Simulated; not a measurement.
**C: random displacements**

This session takes C and sets out to see what random moves of the atoms cost.

A COD entry behind a cell of this session may itself be a prediction, so a difference from it is no test against experiment.

Program: an electronic-structure code. Level of theory: DFT r2SCAN, scalar-relativistic, plane waves, PAW. These are calculated values, not measurements.

## (1) Starting point

It takes space group P6_3/mmc (No. 194, hexagonal). Conventional cell: a = 2.522 Å, b = 2.522 Å, c = 8.237 Å, α = 90.00°, β = 90.00°, γ = 120.00°. C (site symmetry 3m) has 4 C at 1.54 Å in its first shell of neighbours.

Structure file:

```xyz
8
Lattice="2.5221 0.0000 0.0000 -1.2610 2.1842 0.0000 0.0000 0.0000 8.2371" Properties=species:S:1:pos:R:3 pbc="T T T"
C     0.0000    0.0000    0.7722
C     0.0000    0.0000    4.8908
C     0.0000    0.0000    3.3463
C     0.0000    0.0000    7.4649
C     0.0000    1.4561    1.2870
C     1.2610    0.7281    5.4056
C     0.0000    1.4561    2.8315
C     1.2610    0.7281    6.9501
```

No relaxation comes first: the listed cell is the starting point.

## (2) The reference cell

Reference values: F = -2012.3395 eV; pressure -1.92 GPa; largest force 0.359 eV/Å; gap on the mesh 4.64 eV. It was computed beforehand with the settings of the runs below.

## (3) The scan: random displacements

All atoms are moved at random with no net shift, in some cells together with a random strain.

## (4) rms move = 0.478 Å

Input file input.yaml:

```yaml
crystal:
  lattice:
    - [2.5373036528, 0.0238241147, -0.0071681284]
    - [-1.2480195378, 2.183247385, -0.0091602211]
    - [-0.0234108949, -0.0480614746, 8.1447034307]
  atoms:
    - { symbol: C, position: [0.0837925009, -0.0788875057, 0.0828686013] }
    - { symbol: C, position: [0.2309580368, 0.1610571195, 0.5815275437] }
    - { symbol: C, position: [-0.1846094499, -0.2153992205, 0.4202808975] }
    - { symbol: C, position: [-0.253531726, -0.0361660799, 0.9156036684] }
    - { symbol: C, position: [0.2649699568, 0.5422534322, 0.1371627903] }
    - { symbol: C, position: [0.606230877, 0.2970219589, 0.6761900702] }
    - { symbol: C, position: [0.320413712, 0.844625126, 0.3182898222] }
    - { symbol: C, position: [0.9317760925, 0.4854951695, 0.8680766065] }
basis:
  ecutwfc: 500
kpoints:
  mp_grid: { grid: [12, 12, 4] }
hamiltonian:
  xc: r2scan
scf:
  occupations: { method: gaussian, width: 0.05 }
output:
  forces: true
  stress: true
  eigenvalues: true
```

Run with:

```sh
$ dft run input.yaml --threads 2 --pin off --max-ram 5120MiB --backend cpu --events-out ev --progress --plain --runs-dir out
```

Standard output, shortened:

```text
Warning: RAYON_NUM_THREADS=2 ignored (pool sized by the plan → 2); use --threads N
[...]
Pseudopotentials: kind: paw
Pseudopotential: C, paw, valence charge 4, recommended cutoff 500 eV (meta_gga), C.paw
Functional definition: r2SCAN
[...]
Crystal: 8 atoms, lattice volume = 45.358 Å³
Basis set: ecut = 500 eV, 1163 PW (Γ), exchange–correlation on 80×80×240 points (64 copies of the dense FFT grid, shifted against one another)
Bands: 24, of which v1, the nominal top of the filled ones, is band 16 counted from 1 (15 counted from 0)
Symmetry: 1 space group operations
Space group: P1 (ITA 1), of the structure as read, at distance tolerance 3.6e-5 Å
k-points: 292 of 576 (time reversal used)
[...]
SCF iter   1: F=—  HF=-1992.837131 eV  |F-HF|=—  |Δ(HF+E_count)|=         —  Δρ=2.71e-2  dr2=1.17e0  dr2_τ=1.77e0  ethr=1.77e-3  ⟨swp⟩=6.2  Hψ=36661  notcnv=0  defer=225
[...]
SCF iter  11: F=-1992.889287 eV  HF=-1992.889287 eV  |F-HF|=8.76e-10  |Δ(HF+E_count)|=   2.24e-9  Δρ=6.73e-6  dr2=1.25e-8  dr2_τ=1.47e-9  ethr=3.13e-10  ⟨swp⟩=10.0  Hψ=28789  notcnv=0
[...]
SCF converged after 11 iterations
Free energy (F): -1992.889287 eV
[...]
E sigma→0 (E₀):  -1992.888506 eV
Entropy (-TS):   -0.001563 eV (-0.195 meV/atom)
Fermi energy:    14.431856 eV
[...]
--- Forces (eV/Å), atoms counted from 1 ---
  atom   1  C    -10.49738667     4.05468600    -0.92873378
  atom   2  C    -13.48222754    -4.65659482   -10.68137085
  atom   3  C      1.93266387     2.59404512    -2.46271932
  atom   4  C      5.32230973   -12.97332410     3.43420775
  atom   5  C      4.52211180     0.49555007     6.94847150
  atom   6  C     13.27546837     3.93732591     9.74035680
  atom   7  C      2.85598429    -3.55835928     3.65137853
  atom   8  C     -3.92886441    10.10665691    -9.70157785
[...]
--- Stress (GPa, compression-positive) ---
       42.753822      -0.814021       3.884179
       -0.814012      96.809822     -37.246146
        3.884171     -37.246149      77.329850
  P = ⅓ Tr σ = 72.2978 GPa (722.978 kbar)
--- Band table (eV; the first three rows and the last of 292) ---
  k-point 0: bands = ["-10.7164", "-7.5843", "-7.3636", "-3.5588", "-0.6724", "5.0831", "5.6148", "6.2399", "7.5116", "10.0781", "11.3944", "13.1321", "13.7642", "14.0202", "15.0334", "15.2278", "15.7250", "16.0295", "17.1728", "18.7297", "19.4719", "20.5181", "20.8945", "22.7326"]
[...]
```

Wall time 30 s (2 threads of Intel Xeon Platinum 8375C at 2.90GHz (Ice Lake), shared host); peak memory 0.72 GiB.

## (5) Point rms move = 0.433 Å

Input file input.yaml:

```yaml
crystal:
  lattice:
    - [2.5557015189, -0.0040144283, -0.0070937588]
    - [-1.2813273563, 2.2153173428, 0.0043363631]
    - [-0.0231680058, 0.002977315, 8.1575490819]
  atoms:
    - { symbol: C, position: [-0.0974511105, 0.0122621485, 0.0763457443] }
    - { symbol: C, position: [0.0641424815, 0.1197306716, 0.5644159354] }
    - { symbol: C, position: [0.0512108913, -0.0690569032, 0.4102390048] }
    - { symbol: C, position: [-0.012858952, 0.0544017589, 0.9087980347] }
    - { symbol: C, position: [0.3843716018, 0.594058153, 0.1253543799] }
    - { symbol: C, position: [0.7174056798, 0.1213509601, 0.6947006255] }
    - { symbol: C, position: [0.4240716906, 0.9119987409, 0.3393447503] }
    - { symbol: C, position: [0.4691077176, 0.2552544702, 0.8808015251] }
basis:
  ecutwfc: 500
kpoints:
  mp_grid: { grid: [12, 12, 4] }
hamiltonian:
  xc: r2scan
scf:
  occupations: { method: gaussian, width: 0.05 }
output:
  forces: true
  stress: true
  eigenvalues: true
```

Run with:

```sh
$ dft run input.yaml --threads 2 --pin off --max-ram 5120MiB --backend cpu --events-out ev --progress --plain --runs-dir out
```

Standard output, shortened:

```text
[...]
SCF converged after 11 iterations
Free energy (F): -1990.035026 eV
[...]
E sigma→0 (E₀):  -1990.034189 eV
Entropy (-TS):   -0.001674 eV (-0.209 meV/atom)
Fermi energy:    13.755316 eV
[...]
--- Forces (eV/Å), atoms counted from 1 ---
  atom   1  C      4.75411316     2.68998276     1.25513588
  atom   2  C      0.73165683    -0.76360913     9.28187658
  atom   3  C    -18.00679059     1.92009303     6.94994304
  atom   4  C    -22.82255392   -12.49383604     4.78623271
  atom   5  C     -6.71456414    -0.47259945     9.40027818
  atom   6  C     -3.88825117     0.90376917    -5.61487809
  atom   7  C     18.02365549    -3.72718175   -12.39936697
  atom   8  C     27.92256082    11.94322299   -13.65912359
[...]
--- Stress (GPa, compression-positive) ---
      146.305751      32.022296     -31.355059
       32.022276      96.651761     -33.525173
      -31.355052     -33.525183      80.270631
  P = ⅓ Tr σ = 107.7427 GPa (1077.427 kbar)
--- Band table (eV; the first three rows and the last of 292) ---
  k-point 0: bands = ["-11.2938", "-8.7496", "-7.1768", "-3.6730", "-1.5224", "3.0449", "3.3962", "5.4235", "6.3493", "9.6773", "11.3164", "11.8292", "12.3511", "13.2345", "14.1683", "14.9780", "15.3765", "16.2658", "17.1313", "17.4138", "18.1465", "18.9989", "19.8327", "21.2498"]
[...]
```

It took 34 s on 2 threads of Intel Xeon Platinum 8375C at 2.90GHz (Ice Lake), shared host; peak memory 0.72 GiB.

## (6) rms move = 0.276 Å

Input file input.yaml:

```yaml
crystal:
  lattice:
    - [2.4251070183, -0.0108231831, -0.0570736808]
    - [-1.2219266606, 2.2057599994, 0.0074594677]
    - [-0.1864009482, -0.0794873608, 8.818604602]
  atoms:
    - { symbol: C, position: [0.0688872791, 0.0362594551, 0.0977101012] }
    - { symbol: C, position: [-0.0597245609, -0.0944202309, 0.6006249336] }
    - { symbol: C, position: [-0.1042390429, -0.0578165107, 0.402615739] }
    - { symbol: C, position: [0.0449079494, 0.0814979027, 0.8969510933] }
    - { symbol: C, position: [0.3351047252, 0.7084167165, 0.142978139] }
    - { symbol: C, position: [0.6687560386, 0.3102911378, 0.6507363127] }
    - { symbol: C, position: [0.424042195, 0.5564874633, 0.3754616137] }
    - { symbol: C, position: [0.6222654165, 0.4592840663, 0.8329220675] }
basis:
  ecutwfc: 500
kpoints:
  mp_grid: { grid: [12, 12, 4] }
hamiltonian:
  xc: r2scan
scf:
  occupations: { method: gaussian, width: 0.05 }
output:
  forces: true
  stress: true
  eigenvalues: true
  write_density: true
  write_potential: true
  elf: true
  volumetric_format: npy
```

Run with:

```sh
$ dft run input.yaml --threads 2 --pin off --max-ram 5120MiB --backend cpu --events-out ev --progress --plain --runs-dir out
```

Standard output, shortened:

```text
[...]
SCF converged after 10 iterations
Free energy (F): -2001.412832 eV
[...]
E sigma→0 (E₀):  -2001.412671 eV
Entropy (-TS):   -0.000322 eV (-0.040 meV/atom)
Fermi energy:    14.196292 eV
[...]
--- Forces (eV/Å), atoms counted from 1 ---
  atom   1  C     -8.58203788     3.02053439    -2.32042602
  atom   2  C      1.45407490     6.53130149    -1.38387703
  atom   3  C     16.33626607    18.17418886     9.19314321
  atom   4  C     -4.78456773    -0.34262476     0.62590395
  atom   5  C      8.86050812    -3.35800776     1.38507369
  atom   6  C     -2.91092273    -4.23422048     1.66797062
  atom   7  C    -17.28794529   -17.41881463   -10.26319456
  atom   8  C      6.91451862    -2.37247924     1.09551156
[...]
--- Stress (GPa, compression-positive) ---
      100.705791      19.976979      20.007607
       19.976977      42.045197       9.204765
       20.007636       9.204793      -2.429863
  P = ⅓ Tr σ = 46.7737 GPa (467.737 kbar)
--- Band table (eV; the first three rows and the last of 292) ---
  k-point 0: bands = ["-10.2169", "-8.5782", "-8.1971", "-5.6187", "-0.3679", "3.9209", "4.9163", "5.6659", "7.9577", "8.5536", "8.8413", "12.2125", "13.1324", "13.5632", "13.6954", "14.6269", "15.7388", "16.7037", "17.9957", "18.1071", "19.7035", "20.8604", "21.5642", "21.7987"]
[...]
```

It took 35 s on 2 threads of Intel Xeon Platinum 8375C at 2.90GHz (Ice Lake), shared host; peak memory 0.74 GiB.

Density in a lattice plane of the grid's cell (edges 2.43 and 8.82 Å, at 0.036 of the third edge), which holds C.

Values in e/Å³, 12 rows by 6 columns:
```
1.69 1.41 0.67 0.31 0.49 1.24
1.10 1.01 0.63 0.42 0.49 0.83
0.17 0.20 0.27 0.32 0.27 0.20
0.92 0.90 0.93 0.99 1.07 1.04
1.59 1.44 0.87 0.64 0.88 1.45
0.89 0.55 0.23 0.15 0.30 0.67
1.76 1.13 0.42 0.37 0.91 1.58
0.82 0.52 0.26 0.25 0.48 0.77
0.12 0.13 0.16 0.18 0.17 0.14
0.85 1.02 0.96 0.73 0.62 0.68
1.65 1.79 1.22 0.61 0.62 1.21
0.95 0.79 0.34 0.15 0.20 0.52
```
Columns run along the first of these edges and rows up along the second, over one cell in 6 and 12 even steps from the bottom left corner. Atoms in the plane (fractional): C at (0.07, 0.10), C at (0.04, 0.90).

ELF in the same plane.

Values, 12 rows by 6 columns:
```
0.18 0.40 0.55 0.25 0.50 0.59
0.50 0.63 0.54 0.32 0.42 0.57
0.05 0.07 0.21 0.33 0.20 0.08
0.56 0.71 0.77 0.59 0.77 0.83
0.30 0.72 0.77 0.52 0.72 0.69
0.79 0.59 0.16 0.05 0.24 0.63
0.25 0.66 0.32 0.30 0.68 0.34
0.60 0.57 0.19 0.20 0.50 0.55
0.04 0.05 0.14 0.24 0.15 0.05
0.47 0.61 0.74 0.57 0.60 0.65
0.13 0.30 0.74 0.49 0.58 0.69
0.88 0.81 0.38 0.06 0.14 0.61
```
Columns run along the first of these edges and rows up along the second, over one cell in 6 and 12 even steps from the bottom left corner. Atoms in the plane (fractional): C at (0.07, 0.10), C at (0.04, 0.90).

Both are smooth fields of the valence electrons: close to the nuclei they are not physical.

The highest ELF values outside the cores: 0.94 on the C–C line, 0.7 Å from C; 0.91 between the atoms, 0.6 Å from C; 0.90 beside C, off the lines to its neighbours, 0.6 Å from C.

## (7) rms move = 0.516 Å

Input file input.yaml:

```yaml
crystal:
  lattice:
    - [2.4259189954, 0.1726674387, -0.020822409]
    - [-1.0634251093, 2.1473119077, -0.1547687319]
    - [-0.06800537, -0.6229295, 8.2538874199]
  atoms:
    - { symbol: C, position: [0.0338938504, -0.2416034086, 0.0641644743] }
    - { symbol: C, position: [0.0275037799, 0.3046928978, 0.5256812039] }
    - { symbol: C, position: [-0.0194189978, 0.0117619969, 0.3929351183] }
    - { symbol: C, position: [0.0457978751, -0.0127308676, 0.9107781005] }
    - { symbol: C, position: [0.2673778154, 0.536071969, 0.2146046452] }
    - { symbol: C, position: [0.7867153258, 0.3762996815, 0.633561535] }
    - { symbol: C, position: [0.2029892274, 0.6000524785, 0.3895867915] }
    - { symbol: C, position: [0.6551411238, 0.4254552523, 0.8686881313] }
basis:
  ecutwfc: 500
kpoints:
  mp_grid: { grid: [12, 12, 4] }
hamiltonian:
  xc: r2scan
scf:
  occupations: { method: gaussian, width: 0.05 }
output:
  forces: true
  stress: true
  eigenvalues: true
```

Run with:

```sh
$ dft run input.yaml --threads 2 --pin off --max-ram 5120MiB --backend cpu --events-out ev --progress --plain --runs-dir out
```

Standard output, shortened:

```text
Warning: RAYON_NUM_THREADS=2 ignored (pool sized by the plan → 2); use --threads N
[...]
Pseudopotentials: kind: paw
Pseudopotential: C, paw, valence charge 4, recommended cutoff 500 eV (meta_gga), C.paw
Functional definition: r2SCAN
[...]
Crystal: 8 atoms, lattice volume = 44.263 Å³
Basis set: ecut = 500 eV, 1141 PW (Γ), exchange–correlation on 72×72×256 points (64 copies of the dense FFT grid, shifted against one another)
Bands: 24, of which v1, the nominal top of the filled ones, is band 16 counted from 1 (15 counted from 0)
Symmetry: 1 space group operations
Space group: P1 (ITA 1), of the structure as read, at distance tolerance 3.5e-5 Å
k-points: 292 of 576 (time reversal used)
[...]
SCF iter   1: F=—  HF=-1984.482366 eV  |F-HF|=—  |Δ(HF+E_count)|=         —  Δρ=3.38e-2  dr2=9.60e-1  dr2_τ=2.60e0  ethr=1.77e-3  ⟨swp⟩=6.5  Hψ=38503  notcnv=0  defer=91
[...]
SCF converged after 11 iterations
Free energy (F): -1984.502349 eV
[...]
E sigma→0 (E₀):  -1984.501065 eV
Entropy (-TS):   -0.002570 eV (-0.321 meV/atom)
Fermi energy:    14.676456 eV
[...]
--- Forces (eV/Å), atoms counted from 1 ---
  atom   1  C     -0.34423929     3.12855618     7.77986525
  atom   2  C      9.77728019     3.00109714     2.88945852
  atom   3  C     -4.43112975    -7.67750870    -5.36102045
  atom   4  C     -1.47233874     7.03119621     1.38564540
  atom   5  C      0.27582466    -0.61236909   -12.10740847
  atom   6  C    -13.30576624     0.17552407    19.05204719
  atom   7  C      5.53161256     3.51912194    -9.69366806
  atom   8  C      3.96891460    -8.56558684    -3.94511631
[...]
--- Stress (GPa, compression-positive) ---
      119.427951     -28.610929     -62.900956
      -28.610928     151.428014      39.908547
      -62.900949      39.908544     148.415921
  P = ⅓ Tr σ = 139.7573 GPa (1397.573 kbar)
--- Band table (eV; the first three rows and the last of 292) ---
[... band rows left out ...]
[...]
```

It took 27 s on 2 threads of Intel Xeon Platinum 8375C at 2.90GHz (Ice Lake), shared host; peak memory 0.71 GiB.

## (8) Point rms move = 0.042 Å

Input file input.yaml:

```yaml
crystal:
  lattice:
    - [2.5220988435, 0.0, 0.0]
    - [-1.2610494217, 2.1842016693, 0.0]
    - [0.0, 0.0, 8.2371]
  atoms:
    - { symbol: C, position: [-0.0075453492, 0.0126083826, 0.0904834649] }
    - { symbol: C, position: [-0.0087504146, -0.0190217532, 0.5928514506] }
    - { symbol: C, position: [0.0125722576, -0.0126897397, 0.4063965108] }
    - { symbol: C, position: [0.0023254009, -0.0074498299, 0.9062053794] }
    - { symbol: C, position: [0.3510839906, 0.680280886, 0.1569529392] }
    - { symbol: C, position: [0.6760493537, 0.3418440742, 0.6556718642] }
    - { symbol: C, position: [0.3251777401, 0.6654529317, 0.345559798] }
    - { symbol: C, position: [0.6490870209, 0.3389750484, 0.8458785928] }
basis:
  ecutwfc: 500
kpoints:
  mp_grid: { grid: [12, 12, 4] }
hamiltonian:
  xc: r2scan
scf:
  occupations: { method: gaussian, width: 0.05 }
output:
  forces: true
  stress: true
  eigenvalues: true
```

Run with:

```sh
$ dft run input.yaml --threads 2 --pin off --max-ram 5120MiB --backend cpu --events-out ev --progress --plain --runs-dir out
```

Standard output, shortened:

```text
Warning: RAYON_NUM_THREADS=2 ignored (pool sized by the plan → 2); use --threads N
[...]
Pseudopotentials: kind: paw
Pseudopotential: C, paw, valence charge 4, recommended cutoff 500 eV (meta_gga), C.paw
Functional definition: r2SCAN
[...]
Crystal: 8 atoms, lattice volume = 45.376 Å³
Basis set: ecut = 500 eV, 1153 PW (Γ), exchange–correlation on 80×80×256 points (64 copies of the dense FFT grid, shifted against one another)
Bands: 24, of which v1, the nominal top of the filled ones, is band 16 counted from 1 (15 counted from 0)
Symmetry: 1 space group operations
Space group: P1 (ITA 1), of the structure as read, at distance tolerance 3.6e-5 Å
k-points: 292 of 576 (time reversal used)
[...]
SCF iter   1: F=—  HF=-2011.764174 eV  |F-HF|=—  |Δ(HF+E_count)|=         —  Δρ=9.52e-3  dr2=1.41e-2  dr2_τ=1.53e0  ethr=1.77e-3  ⟨swp⟩=5.7  Hψ=34998  notcnv=0  defer=148
[...]
SCF iter   7: F=-2011.986608 eV  HF=-2011.986608 eV  |F-HF|=2.60e-8  |Δ(HF+E_count)|=   5.13e-7  Δρ=1.75e-5  dr2=4.30e-8  dr2_τ=6.60e-9  ethr=3.13e-10  ⟨swp⟩=7.5  Hψ=32553  notcnv=0
[...]
SCF converged after 7 iterations
Free energy (F): -2011.986608 eV
[...]
E sigma→0 (E₀):  -2011.986608 eV
Fermi energy:    16.048411 eV
[...]
--- Forces (eV/Å), atoms counted from 1 ---
  atom   1  C      2.14028645    -0.06386659     1.23001410
  atom   2  C      0.58574532     2.12249274    -0.04000587
  atom   3  C     -2.62474319     0.92380852     0.69438139
  atom   4  C     -2.29124737     1.04212684     0.59218184
  atom   5  C     -2.09662116    -0.48363311    -0.94014047
  atom   6  C     -0.68514332    -2.02777066     0.10298154
  atom   7  C      2.57307051    -0.79745839    -0.69274137
  atom   8  C      2.39862347    -0.71567442    -0.94671527
[...]
--- Stress (GPa, compression-positive) ---
       -3.795815      -0.058615      -1.727077
       -0.058615      -3.996667      -0.540787
       -1.727083      -0.540786       7.165944
  P = ⅓ Tr σ = -0.2088 GPa (-2.088 kbar)
--- Band table (eV; the first three rows and the last of 292) ---
[... band rows left out ...]
[...]
```

Run time: 22 s. Hardware: 2 threads of Intel Xeon Platinum 8375C at 2.90GHz (Ice Lake), shared host; peak memory 0.74 GiB.

## (9) rms move = 0.161 Å

Input file input.yaml:

```yaml
crystal:
  lattice:
    - [2.5114757365, -0.0046737072, -0.0213560753]
    - [-1.2597854174, 2.1780320676, -0.0054395289]
    - [-0.0697483084, -0.0607828523, 8.0891010165]
  atoms:
    - { symbol: C, position: [-0.0621656433, -0.0317579701, 0.098322478] }
    - { symbol: C, position: [-0.0573926279, 0.0023359256, 0.6069407003] }
    - { symbol: C, position: [8.4755e-06, 0.0305771481, 0.4225489284] }
    - { symbol: C, position: [0.0924716673, 0.051960832, 0.8827921186] }
    - { symbol: C, position: [0.3308066847, 0.6990469831, 0.1583958148] }
    - { symbol: C, position: [0.6457918038, 0.2748355412, 0.6583612642] }
    - { symbol: C, position: [0.3462586444, 0.6321942122, 0.3329285566] }
    - { symbol: C, position: [0.7042209956, 0.3408073279, 0.8397101391] }
basis:
  ecutwfc: 500
kpoints:
  mp_grid: { grid: [12, 12, 4] }
hamiltonian:
  xc: r2scan
scf:
  occupations: { method: gaussian, width: 0.05 }
output:
  forces: true
  stress: true
  eigenvalues: true
```

Run with:

```sh
$ dft run input.yaml --threads 2 --pin off --max-ram 5120MiB --backend cpu --events-out ev --progress --plain --runs-dir out
```

Standard output, shortened:

```text
[...]
SCF converged after 9 iterations
Free energy (F): -2007.400693 eV
[...]
E sigma→0 (E₀):  -2007.400693 eV
Entropy (-TS):   -0.000000 eV (-0.000 meV/atom)
Fermi energy:    16.259187 eV
[...]
--- Forces (eV/Å), atoms counted from 1 ---
  atom   1  C      4.76420877     4.77910211    -3.34761501
  atom   2  C      9.17996587    -5.04339139    -6.84896173
  atom   3  C      0.62487010    -3.21394504    -6.11712355
  atom   4  C     -5.82312930    -5.02535671     8.59660322
  atom   5  C     -2.53443141    -4.53174005    -1.74693868
  atom   6  C     -8.29726395     6.30978452     1.70053234
  atom   7  C     -1.70990050     3.43183366     8.90207034
  atom   8  C      3.79566979     3.29371741    -1.13855086
[...]
--- Stress (GPa, compression-positive) ---
       28.884622      -4.816233      -0.600495
       -4.816231       9.563256       7.366267
       -0.600485       7.366264      56.625153
  P = ⅓ Tr σ = 31.6910 GPa (316.910 kbar)
--- Band table (eV; the first three rows and the last of 292) ---
  k-point 0: bands = ["-9.9483", "-7.8778", "-7.0117", "-2.8998", "-0.5824", "5.9291", "6.9226", "8.5289", "9.4206", "10.1123", "11.5927", "12.3073", "13.3396", "14.3187", "15.0247", "16.1327", "17.0096", "18.3443", "18.7625", "19.5850", "19.9856", "20.2449", "22.2105"]
[...]
```

It took 25 s on 2 threads of Intel Xeon Platinum 8375C at 2.90GHz (Ice Lake), shared host; peak memory 0.71 GiB.

(Continued in part 2 of 2.)
